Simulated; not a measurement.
**Ca2P: one candidate of a structure search**

The task: take a trial cell of Ca2P to zero force and stress, then test the end with a random kick.

Program: an electronic-structure code. Level of theory: DFT PBE, scalar-relativistic, plane waves, PAW. These are calculated values, not measurements.

### 1 The structure to begin with

Symmetry: P6/mmm, No. 191, hexagonal system. The conventional cell has a = 7.483 Å, b = 7.483 Å, c = 3.904 Å, α = 90.00°, β = 90.00°, γ = 120.00°. Around Ca (site symmetry mmm) lie 4 P at 2.91 Å. Around Ca (site symmetry 6/mmm) lie 14 Ca at 3.90 to 4.22 Å and 6 P at 4.32 Å. P (site symmetry -6m2) is surrounded by 6 Ca at 2.91 Å.

As a file:

```
Ca P
1.0
     7.48256    0.00000    0.00000
    -3.74128    6.48009    0.00000
     0.00000    0.00000    3.90442
Ca P
4 2
Direct
  0.50000 0.50000 0.00000
  0.00000 0.50000 0.00000
  0.50000 0.00000 0.00000
  0.00000 0.00000 0.50000
  0.33333 0.66667 0.50000
  0.66667 0.33333 0.50000
```

Recipe of the guess: 4-, 6-connected net, the two elements on its two kinds of vertex, guests in its cages (P6/mmm, No. 191). Its size is a rough estimate.

### 2 The guess as it stands, on a coarse mesh

Input file input.yaml:

```yaml
crystal:
  lattice:
    - [7.48256352, 0.0, 0.0]
    - [-3.74128176, 6.4800901, 0.0]
    - [0.0, 0.0, 3.90441502]
  atoms:
    - { symbol: Ca, position: [0.5, 0.5, 0.0] }
    - { symbol: Ca, position: [0.0, 0.5, 0.0] }
    - { symbol: Ca, position: [0.5, 0.0, 0.0] }
    - { symbol: Ca, position: [0.0, 0.0, 0.5] }
    - { symbol: P, position: [0.33333333, 0.66666667, 0.5] }
    - { symbol: P, position: [0.66666667, 0.33333333, 0.5] }
basis:
  ecutwfc: 420
kpoints:
  mp_grid: { grid: [3, 3, 4] }
hamiltonian:
  xc: pbe
scf:
  occupations: { method: gaussian, width: 0.1 }
  lower_state_search: "off"
output:
  forces: true
  stress: true
  eigenvalues: true
```

Command:

```console
$ dft run input.yaml --threads 1 --pin off --max-ram 2560MiB --backend cpu --events-out ev --progress --plain --runs-dir out
```

What it wrote (excerpt; [...] marks lines left out):

```text
Warning: RAYON_NUM_THREADS=1 ignored (pool sized by the plan → 1); use --threads N
[...]
Pseudopotentials: kind: paw
Pseudopotential: Ca, paw, valence charge 10, recommended cutoff 420 eV (normal), Ca.paw
Pseudopotential: P, paw, valence charge 5, recommended cutoff 420 eV (normal), P.paw
Functional definition: PBE
[...]
Crystal: 6 atoms, lattice volume = 189.316 Å³
Basis set: ecut = 420 eV, 3697 PW (Γ), exchange–correlation on 108×108×54 points (8 copies of the dense FFT grid, shifted against one another)
Bands: 31, of which v1, the nominal top of the filled ones, is band 25 counted from 1 (24 counted from 0)
Symmetry: 24 space group operations
Space group: P6/mmm (ITA 191), of the structure as read, at distance tolerance 5.7e-5 Å
[...]
SCF converged after 7 iterations
Free energy (F): -8783.677145 eV
[...]
E sigma→0 (E₀):  -8783.674809 eV
Entropy (-TS):   -0.004673 eV (-0.779 meV/atom)
Fermi energy:    5.790062 eV
[...]
--- Forces (eV/Å), atoms counted from 1 ---
  atom   1  Ca     0.00000000    -0.00000000     0.00000000
  atom   2  Ca    -0.00000000     0.00000000     0.00000000
  atom   3  Ca     0.00000000     0.00000000     0.00000000
  atom   4  Ca     0.00000000     0.00000000     0.00000000
  atom   5  P     -0.00000000    -0.00000000    -0.00000000
  atom   6  P      0.00000000     0.00000000     0.00000000
[...]
--- Stress (GPa, compression-positive) ---
       -2.593643       0.000000       0.000000
       -0.000000      -2.593643      -0.000000
        0.000000      -0.000000       1.837798
  P = ⅓ Tr σ = -1.1165 GPa (-11.165 kbar)
--- Band table (eV; the first three rows and the last of 9) ---
[...]
```

It took 3.8 s on 1 thread of Arm Neoverse V1, shared host; peak memory 0.38 GiB.

The probe gives pressure -1.1 GPa, largest force 0.00 eV/Å, gap on this mesh 0.15 eV. The relaxation goes to the converged mesh at once.

(Continued in part 2 of 4.)
